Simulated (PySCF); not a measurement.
# From one method to the next for CaO⁺, part 2 of 3

PySCF 2.14.0; each run moves one setting of the base script, with the edits that it forces. The steps go on from the part before.

### 5 M06 (ROKS)

Run 3 changes functional: none (Hartree–Fock) → m06; SCF type: ROHF → ROKS; step after the SCF: casscf → analyze.

Contents of input.py:

```python
from pyscf import gto, dft

mol = gto.M(
    atom='Ca 0 0 0; O 0 0 2.023',
    basis='sto-3g',
    charge=1,
    spin=1,
    verbose=4,
)
mf = dft.ROKS(mol, xc='m06')
mf.kernel()
mf.analyze()
print('orbital energies (hartree):', mf.mo_energy[..., max(0, mol.nelec[1]-3):mol.nelec[0]+3].round(4))
```

Started as:

```console
$ OMP_NUM_THREADS=1 python input.py
```

Standard output:

```text
PySCF version 2.14.0

[INPUT] verbose = 4
[INPUT] num. atoms = 2
[INPUT] num. electrons = 27
[INPUT] charge = 1
[INPUT] spin (= nelec alpha-beta = 2S) = 1
[INPUT] symmetry False subgroup None
[INPUT] Mole.unit = angstrom
[INPUT] Symbol           X                Y                Z      unit          X                Y                Z       unit  Magmom
[INPUT]  1 Ca     0.000000000000   0.000000000000   0.000000000000 AA    0.000000000000   0.000000000000   0.000000000000 Bohr   0.0
[INPUT]  2 O      0.000000000000   0.000000000000   2.023000000000 AA    0.000000000000   0.000000000000   3.822915949995 Bohr   0.0

nuclear repulsion = 41.8528688814632
number of shells = 10
number of NR pGTOs = 54
number of NR cGTOs = 18
basis = sto-3g
ecp = {}

******** <class 'pyscf.dft.roks.ROKS'> ********
method = ROKS
initial guess = minao
damping factor = 0
level_shift factor = 0
DIIS = <class 'pyscf.scf.diis.CDIIS'>
diis_start_cycle = 1
diis_space = 8
diis_damp = 0
SCF conv_tol = 1e-09
SCF conv_tol_grad = None
SCF max_cycles = 50
direct_scf = True
direct_scf_tol = 1e-13
num. doubly occ = 13  num. singly occ = 1
XC library pyscf.dft.libxc version 7.0.0
    S. Lehtola, C. Steigemann, M. J.T. Oliveira, and M. A.L. Marques.,  SoftwareX 7, 1–5 (2018)
XC functionals = m06
    Y. Zhao and D. G. Truhlar.,  Theor. Chem. Acc. 120, 215 (2008)
    Y. Zhao and D. G. Truhlar.,  Theor. Chem. Acc. 120, 215 (2008)
radial grids:
    Treutler-Ahlrichs [JCP 102, 346 (1995); DOI:10.1063/1.469408] (M4) radial grids

becke partition: Becke, JCP 88, 2547 (1988); DOI:10.1063/1.454033
pruning grids: <function nwchem_prune>
grids dens level: 3
symmetrized grids: False
atomic radii adjust function: <function treutler_atomic_radii_adjust>
small_rho_cutoff = 0
Set gradient conv threshold to 3.16228e-05
tot grids = 34512
init E= -744.201008047939
  HOMO = -0.363421643324049  LUMO = -0.136557623892546  gap/eV = 6.17328
cycle= 1 E= -744.346539548525  delta_E= -0.146  |g|= 0.32  |ddm|= 2.03
  HOMO = -0.123437841894246  LUMO = -0.08855725777367  gap/eV = 0.94915
cycle= 2 E= -739.800085598109  delta_E= 4.55  |g|= 2.64  |ddm|= 3.39

WARN: HOMO -0.204435855310801 >= LUMO -0.214883127158122

cycle= 3 E= -744.306516384436  delta_E= -4.51  |g|= 0.608  |ddm|= 2.56
  HOMO = -0.232594503635802  LUMO = -0.231331703210271  gap/eV = 0.03436
cycle= 4 E= -744.341834555408  delta_E= -0.0353  |g|= 0.53  |ddm|= 0.155
  HOMO = -0.243055080236438  LUMO = -0.236844519333006  gap/eV = 0.16900
cycle= 5 E= -744.394880422736  delta_E= -0.053  |g|= 0.389  |ddm|= 0.149
  HOMO = -0.309179074895761  LUMO = -0.263268351248378  gap/eV = 1.24929
cycle= 6 E= -744.466700688024  delta_E= -0.0718  |g|= 0.0143  |ddm|= 0.501
  HOMO = -0.31525212435774  LUMO = -0.258395589686863  gap/eV = 1.54715
cycle= 7 E= -744.466966541899  delta_E= -0.000266  |g|= 0.0184  |ddm|= 0.0578
  HOMO = -0.306185585762649  LUMO = -0.240527833863697  gap/eV = 1.78664
cycle= 8 E= -744.467275940165  delta_E= -0.000309  |g|= 0.00429  |ddm|= 0.0818
  HOMO = -0.306577987355498  LUMO = -0.243814909009583  gap/eV = 1.70787
cycle= 9 E= -744.467300095293  delta_E= -2.42e-05  |g|= 0.000799  |ddm|= 0.0168
  HOMO = -0.307268048289426  LUMO = -0.244461257105555  gap/eV = 1.70906
cycle= 10 E= -744.467300533925  delta_E= -4.39e-07  |g|= 0.000565  |ddm|= 0.00223
  HOMO = -0.307499845012248  LUMO = -0.244678686642413  gap/eV = 1.70945
cycle= 11 E= -744.467300827344  delta_E= -2.93e-07  |g|= 7.6e-05  |ddm|= 0.0016
  HOMO = -0.307501688206506  LUMO = -0.244686085630994  gap/eV = 1.70930
cycle= 12 E= -744.467300931018  delta_E= -1.04e-07  |g|= 7.52e-05  |ddm|= 0.00124
  HOMO = -0.30750511966122  LUMO = -0.244690807863462  gap/eV = 1.70926
cycle= 13 E= -744.467301090917  delta_E= -1.6e-07  |g|= 7.5e-05  |ddm|= 0.00193
  HOMO = -0.307433965664038  LUMO = -0.244695202250976  gap/eV = 1.70721
cycle= 14 E= -744.467304335394  delta_E= -3.24e-06  |g|= 8.9e-05  |ddm|= 0.0449
  HOMO = -0.307556279797949  LUMO = -0.244695917123121  gap/eV = 1.71052
cycle= 15 E= -744.467304666443  delta_E= -3.31e-07  |g|= 0.000108  |ddm|= 0.00602
  HOMO = -0.307058361260274  LUMO = -0.244690111015647  gap/eV = 1.69713
cycle= 16 E= -744.467305018404  delta_E= -3.52e-07  |g|= 0.000479  |ddm|= 0.0996
  HOMO = -0.307226841803256  LUMO = -0.244689077818126  gap/eV = 1.70174
cycle= 17 E= -744.467305887867  delta_E= -8.69e-07  |g|= 0.00028  |ddm|= 0.0169
  HOMO = -0.307453559627775  LUMO = -0.244688495178184  gap/eV = 1.70792
cycle= 18 E= -744.467306364895  delta_E= -4.77e-07  |g|= 1.54e-05  |ddm|= 0.0222
  HOMO = -0.307469508707286  LUMO = -0.244688535957616  gap/eV = 1.70836
cycle= 19 E= -744.467306368818  delta_E= -3.92e-09  |g|= 1.54e-06  |ddm|= 0.0028
  HOMO = -0.307467994462181  LUMO = -0.244688535369268  gap/eV = 1.70832
cycle= 20 E= -744.467306368853  delta_E= -3.55e-11  |g|= 1.75e-07  |ddm|= 0.000237
  HOMO = -0.30746820400589  LUMO = -0.244688534438088  gap/eV = 1.70832
Extra cycle  E= -744.467306368853  delta_E=    0  |g|= 2.69e-07  |ddm|= 1.19e-06
converged SCF energy = -744.467306368853
**** SCF Summaries ****
Total Energy =                        -744.467306368853315
Nuclear Repulsion Energy =              41.852868881463166
One-electron Energy =                -1099.736193846019887
Two-electron Energy =                  313.416018595703406
Two-electron Coulomb Energy =          357.859834970801558
DFT Exchange-Correlation Energy =      -44.443816375098137
HOMO-LUMO gap [eV] =                     1.708321822817494
**** MO energy ****
                Roothaan           | alpha              | beta
MO #1   energy= -144.149171782705  | -144.14920818147   | -144.14913538394   occ= 2
MO #2   energy= -19.1371065765611  | -19.1435876023207  | -19.1306255508014  occ= 2
MO #3   energy= -15.4027457254724  | -15.4028110784898  | -15.402680372455   occ= 2
MO #4   energy= -12.6885047121149  | -12.6886534629333  | -12.6883559612965  occ= 2
MO #5   energy= -12.6875748795396  | -12.6876206634539  | -12.6875290956252  occ= 2
MO #6   energy= -12.6875128782337  | -12.6875592938628  | -12.6874664626047  occ= 2
MO #7   energy= -2.04200591049533  | -2.0421634099025   | -2.04184841108814  occ= 2
MO #8   energy= -1.3289672253113   | -1.33036309942884  | -1.32757135119377  occ= 2
MO #9   energy= -1.32218209585744  | -1.32259605079061  | -1.32176814094803  occ= 2
MO #10  energy= -1.31882212743408  | -1.31893750395531  | -1.31870675091285  occ= 2
MO #11  energy= -1.00003476451843  | -1.0400471420424   | -0.960022386994469 occ= 2
MO #12  energy= -0.38196694944047  | -0.401813276948939 | -0.362120621932007 occ= 2
MO #13  energy= -0.366375712652962 | -0.386207277598412 | -0.346544147707537 occ= 2
MO #14  energy= -0.30746820400589  | -0.443291421433504 | -0.171645036988604 occ= 1
MO #15  energy= -0.244688534438088 | -0.248454904879062 | -0.240922163997117 occ= 0
MO #16  energy= -0.127675581977761 | -0.129573793901727 | -0.125777370053954 occ= 0
MO #17  energy= -0.120118918669986 | -0.125071049223411 | -0.11516673768228  occ= 0
MO #18  energy= -0.0177150778809156 | -0.0211985865251695 | -0.0142315692366549 occ= 0
 ** Mulliken pop on meta-lowdin orthogonal AOs  **
 ** Mulliken pop  **
pop of  0 Ca 1s           2.00000
pop of  0 Ca 2s           1.99993
pop of  0 Ca 3s           1.99993
pop of  0 Ca 4s           0.50845
pop of  0 Ca 2px          1.99996
pop of  0 Ca 2py          1.99996
pop of  0 Ca 2pz          1.99996
pop of  0 Ca 3px          1.99962
pop of  0 Ca 3py          1.99961
pop of  0 Ca 3pz          1.99881
pop of  0 Ca 4px          0.13244
pop of  0 Ca 4py          0.09241
pop of  0 Ca 4pz          0.01900
pop of  1 O 1s            1.99993
pop of  1 O 2s            1.97213
pop of  1 O 2px           1.50047
pop of  1 O 2py           1.27553
pop of  1 O 2pz           1.50187
 ** Mulliken atomic charges  **
charge of    0Ca =      1.24993
charge of    1O =     -0.24993

WARN: System has nonzero charge 1; the dipole moment is origin-dependent.
Location of origin: [0. 0. 0.]

Dipole moment(X, Y, Z, Debye): -0.00000,  0.00000, -3.19778
orbital energies (hartree): [-1.     -0.382  -0.3664 -0.3075 -0.2447 -0.1277 -0.1201]
```

Run time: 1.8 s. Hardware: 1 thread of AMD EPYC 9B45, shared host; peak memory 0.15 GiB.

This run: E(SCF) = -744.467306 Eh.

### 6 EOM-EA

Run 4 changes step after the SCF: casscf → eomea; frozen orbitals: none → 6; number of roots: none → 6.

Contents of input.py:

```python
from pyscf import gto, scf, cc

mol = gto.M(
    atom='Ca 0 0 0; O 0 0 2.023',
    basis='sto-3g',
    charge=1,
    spin=1,
    verbose=4,
)
mf = scf.ROHF(mol)
mf.kernel()
mycc = cc.CCSD(mf, frozen=6)
mycc.kernel()
e = mycc.eaccsd(nroots=6)[0]
print('roots (eV) =', (e*27.211386).round(3))
mf.dip_moment()
print('orbital energies (hartree):', mf.mo_energy[..., max(0, mol.nelec[1]-3):mol.nelec[0]+3].round(4))
```

Started as:

```console
$ OMP_NUM_THREADS=1 python input.py
```

Standard output:

```text
PySCF version 2.14.0

[INPUT] verbose = 4
[INPUT] num. atoms = 2
[INPUT] num. electrons = 27
[INPUT] charge = 1
[INPUT] spin (= nelec alpha-beta = 2S) = 1
[INPUT] symmetry False subgroup None
[INPUT] Mole.unit = angstrom
[INPUT] Symbol           X                Y                Z      unit          X                Y                Z       unit  Magmom
[INPUT]  1 Ca     0.000000000000   0.000000000000   0.000000000000 AA    0.000000000000   0.000000000000   0.000000000000 Bohr   0.0
[INPUT]  2 O      0.000000000000   0.000000000000   2.023000000000 AA    0.000000000000   0.000000000000   3.822915949995 Bohr   0.0

nuclear repulsion = 41.8528688814632
number of shells = 10
number of NR pGTOs = 54
number of NR cGTOs = 18
basis = sto-3g
ecp = {}

******** <class 'pyscf.scf.rohf.ROHF'> ********
method = ROHF
initial guess = minao
damping factor = 0
level_shift factor = 0
DIIS = <class 'pyscf.scf.diis.CDIIS'>
diis_start_cycle = 1
diis_space = 8
diis_damp = 0
SCF conv_tol = 1e-09
SCF conv_tol_grad = None
SCF max_cycles = 50
direct_scf = True
direct_scf_tol = 1e-13
num. doubly occ = 13  num. singly occ = 1
Set gradient conv threshold to 3.16228e-05
init E= -742.981101815371
  HOMO = -0.39528562033883  LUMO = -0.132510356328524  gap/eV = 7.15048
cycle= 1 E= -743.493165165204  delta_E= -0.512  |g|= 0.226  |ddm|= 1.98

WARN: HOMO -0.0465119733508587 >= LUMO -0.161260289724857

cycle= 2 E= -743.240677156574  delta_E= 0.252  |g|= 0.646  |ddm|=  1.5

WARN: HOMO -0.142892821061253 >= LUMO -0.161306580852385

cycle= 3 E= -743.520392911127  delta_E= -0.28  |g|= 0.0787  |ddm|= 0.954
  HOMO = -0.186320638913922  LUMO = -0.158396403246609  gap/eV = 0.75986
cycle= 4 E= -743.540622360247  delta_E= -0.0202  |g|= 0.0624  |ddm|= 0.393
  HOMO = -0.159404300930911  LUMO = -0.155979270520502  gap/eV = 0.09320
cycle= 5 E= -743.545212462752  delta_E= -0.00459  |g|= 0.0116  |ddm|= 0.179
  HOMO = -0.193672766370217  LUMO = -0.155203442318824  gap/eV = 1.04680
cycle= 6 E= -743.545481556095  delta_E= -0.000269  |g|= 0.0079  |ddm|= 0.0723
  HOMO = -0.202899107433849  LUMO = -0.154948423158336  gap/eV = 1.30480
cycle= 7 E= -743.545402401359  delta_E= 7.92e-05  |g|= 0.00928  |ddm|= 0.0698
  HOMO = -0.194880571729784  LUMO = -0.154458600957246  gap/eV = 1.09994
cycle= 8 E= -743.545656965355  delta_E= -0.000255  |g|= 0.00124  |ddm|= 0.0562
  HOMO = -0.198206868813793  LUMO = -0.154587976432159  gap/eV = 1.18693
cycle= 9 E= -743.545655738423  delta_E= 1.23e-06  |g|= 0.00137  |ddm|= 0.0113
  HOMO = -0.19771156221881  LUMO = -0.154498885898945  gap/eV = 1.17588
cycle= 10 E= -743.545661049964  delta_E= -5.31e-06  |g|= 0.00015  |ddm|= 0.00782
  HOMO = -0.197970845558198  LUMO = -0.154510632208827  gap/eV = 1.18261
cycle= 11 E= -743.545661074091  delta_E= -2.41e-08  |g|= 5.51e-05  |ddm|= 0.00083
  HOMO = -0.197970904295877  LUMO = -0.154505269594245  gap/eV = 1.18276
cycle= 12 E= -743.545661082386  delta_E= -8.29e-09  |g|= 2.78e-06  |ddm|= 0.000309
  HOMO = -0.197969342153929  LUMO = -0.15450590148781  gap/eV = 1.18270
cycle= 13 E= -743.545661082396  delta_E= -9.78e-12  |g|= 2.71e-07  |ddm|= 1.31e-05
  HOMO = -0.197969273548209  LUMO = -0.15450589242221  gap/eV = 1.18270
Extra cycle  E= -743.545661082392  delta_E= 3.64e-12  |g|= 1.1e-06  |ddm|= 8.3e-06
converged SCF energy = -743.545661082392

WARN: RCCSD method does not support ROHF method. ROHF object is converted to UHF object and UCCSD method is called.

******** <class 'pyscf.cc.uccsd.UCCSD'> ********
CC2 = 0
CCSD nocc = (np.int64(8), np.int64(7)), nmo = (12, 12)
frozen orbitals 6
max_cycle = 50
direct = 0
conv_tol = 1e-07
conv_tol_normt = 1e-06
diis_space = 6
diis_start_cycle = 0
diis_start_energy_diff = 1e+09
Init t2, MP2 energy = -0.0499027877478485
Init E_corr(UCCSD) = -0.0506695942581783
cycle = 1  E_corr(UCCSD) = -0.0436848113092572  dE = 0.00698478295  norm(t1,t2) = 0.237297
cycle = 2  E_corr(UCCSD) = -0.0674234055403136  dE = -0.0237385942  norm(t1,t2) = 0.156196
cycle = 3  E_corr(UCCSD) = -0.0609659165236968  dE = 0.00645748902  norm(t1,t2) = 0.192386
cycle = 4  E_corr(UCCSD) = -0.0675504274161575  dE = -0.00658451089  norm(t1,t2) = 0.0681172
cycle = 5  E_corr(UCCSD) = -0.0705761170614478  dE = -0.00302568965  norm(t1,t2) = 0.041388
cycle = 6  E_corr(UCCSD) = -0.0763558324850942  dE = -0.00577971542  norm(t1,t2) = 0.030683
cycle = 7  E_corr(UCCSD) = -0.0778952218224477  dE = -0.00153938934  norm(t1,t2) = 0.0180999
cycle = 8  E_corr(UCCSD) = -0.0767320020405431  dE = 0.00116321978  norm(t1,t2) = 0.00737305
cycle = 9  E_corr(UCCSD) = -0.077122944940007  dE = -0.000390942899  norm(t1,t2) = 0.00395703
cycle = 10  E_corr(UCCSD) = -0.0772298308399807  dE = -0.0001068859  norm(t1,t2) = 0.00250493
cycle = 11  E_corr(UCCSD) = -0.0772021027727353  dE = 2.77280672e-05  norm(t1,t2) = 0.00136516
cycle = 12  E_corr(UCCSD) = -0.0772298322095031  dE = -2.77294368e-05  norm(t1,t2) = 0.00111055
cycle = 13  E_corr(UCCSD) = -0.0772236702892255  dE = 6.16192028e-06  norm(t1,t2) = 0.000937555
cycle = 14  E_corr(UCCSD) = -0.0772461245165833  dE = -2.24542274e-05  norm(t1,t2) = 0.000879408
cycle = 15  E_corr(UCCSD) = -0.0772400422574985  dE = 6.08225908e-06  norm(t1,t2) = 0.000823887
cycle = 16  E_corr(UCCSD) = -0.0772505057868788  dE = -1.04635294e-05  norm(t1,t2) = 0.000739384
cycle = 17  E_corr(UCCSD) = -0.0772243712363052  dE = 2.61345506e-05  norm(t1,t2) = 0.000508605
cycle = 18  E_corr(UCCSD) = -0.0772244912301197  dE = -1.19993814e-07  norm(t1,t2) = 0.000290368
cycle = 19  E_corr(UCCSD) = -0.0772048863094667  dE = 1.96049207e-05  norm(t1,t2) = 0.000181901
cycle = 20  E_corr(UCCSD) = -0.0771933701734201  dE = 1.1516136e-05  norm(t1,t2) = 0.000145853
cycle = 21  E_corr(UCCSD) = -0.0771853264822195  dE = 8.0436912e-06  norm(t1,t2) = 6.56126e-05
cycle = 22  E_corr(UCCSD) = -0.0771860625575698  dE = -7.3607535e-07  norm(t1,t2) = 3.51759e-05
cycle = 23  E_corr(UCCSD) = -0.0771861217040637  dE = -5.91464939e-08  norm(t1,t2) = 2.43532e-05
cycle = 24  E_corr(UCCSD) = -0.0771866427306096  dE = -5.21026546e-07  norm(t1,t2) = 1.6825e-05
cycle = 25  E_corr(UCCSD) = -0.0771869126155592  dE = -2.6988495e-07  norm(t1,t2) = 1.44943e-05
cycle = 26  E_corr(UCCSD) = -0.0771874387020408  dE = -5.26086482e-07  norm(t1,t2) = 1.37567e-05
cycle = 27  E_corr(UCCSD) = -0.0771877278253024  dE = -2.89123262e-07  norm(t1,t2) = 1.27582e-05
cycle = 28  E_corr(UCCSD) = -0.0771878411646952  dE = -1.13339393e-07  norm(t1,t2) = 1.12732e-05
cycle = 29  E_corr(UCCSD) = -0.0771875491301031  dE = 2.92034592e-07  norm(t1,t2) = 1.05931e-05
cycle = 30  E_corr(UCCSD) = -0.0771870994744235  dE = 4.4965568e-07  norm(t1,t2) = 9.06771e-06
cycle = 31  E_corr(UCCSD) = -0.0771867695430608  dE = 3.29931363e-07  norm(t1,t2) = 6.01668e-06
cycle = 32  E_corr(UCCSD) = -0.0771864893802274  dE = 2.80162833e-07  norm(t1,t2) = 3.87613e-06
cycle = 33  E_corr(UCCSD) = -0.0771865128244011  dE = -2.34441736e-08  norm(t1,t2) = 1.69745e-06
cycle = 34  E_corr(UCCSD) = -0.077186500440306  dE = 1.23840951e-08  norm(t1,t2) = 1.36527e-06
cycle = 35  E_corr(UCCSD) = -0.0771864906388692  dE = 9.80143681e-09  norm(t1,t2) = 7.29105e-07
UCCSD converged
E(UCCSD) = -743.6228475730308  E_corr = -0.07718649063886919

******** <class 'pyscf.cc.eom_uccsd.EOMEA'> ********
max_space = 20
max_cycle = 50
conv_tol = 1e-07
partition = None
EOM-CCSD root 0 E = -0.1412620825882141  qpwt = 0.936707  conv = True
EOM-CCSD root 1 E = -0.1297334136858978  qpwt = 0.599867  conv = True
EOM-CCSD root 2 E = -0.1173098047493333  qpwt = 5.0896e-16  conv = True
EOM-CCSD root 3 E = -0.1081631451471819  qpwt = 1.10872e-16  conv = True
EOM-CCSD root 4 E = -0.1062555665374148  qpwt = 0.536149  conv = True
EOM-CCSD root 5 E = -0.08472201733956193  qpwt = 2.6107e-14  conv = True
roots (eV) = [-3.844 -3.53  -3.192 -2.943 -2.891 -2.305]

WARN: System has nonzero charge 1; the dipole moment is origin-dependent.
Location of origin: [0. 0. 0.]

Dipole moment(X, Y, Z, Debye): -0.00000, -0.00000, -4.72480
orbital energies (hartree): [-1.2376e+00 -4.9380e-01 -4.5320e-01 -1.9800e-01 -1.5450e-01 -2.3000e-03
 -2.0000e-04]
```

Wall time 0.69 s (1 thread of AMD EPYC 9B45, shared host).

Outcome: E(SCF) = -743.545661 Eh (no change), 13 cycles, E(CCSD) − E(SCF) = -0.07719 Eh, attachment roots -3.844, -3.530, -3.192, -2.943, -2.891 eV.

Positive EA roots mean that the added electron is unbound.

(Continued in part 3 of 3.)
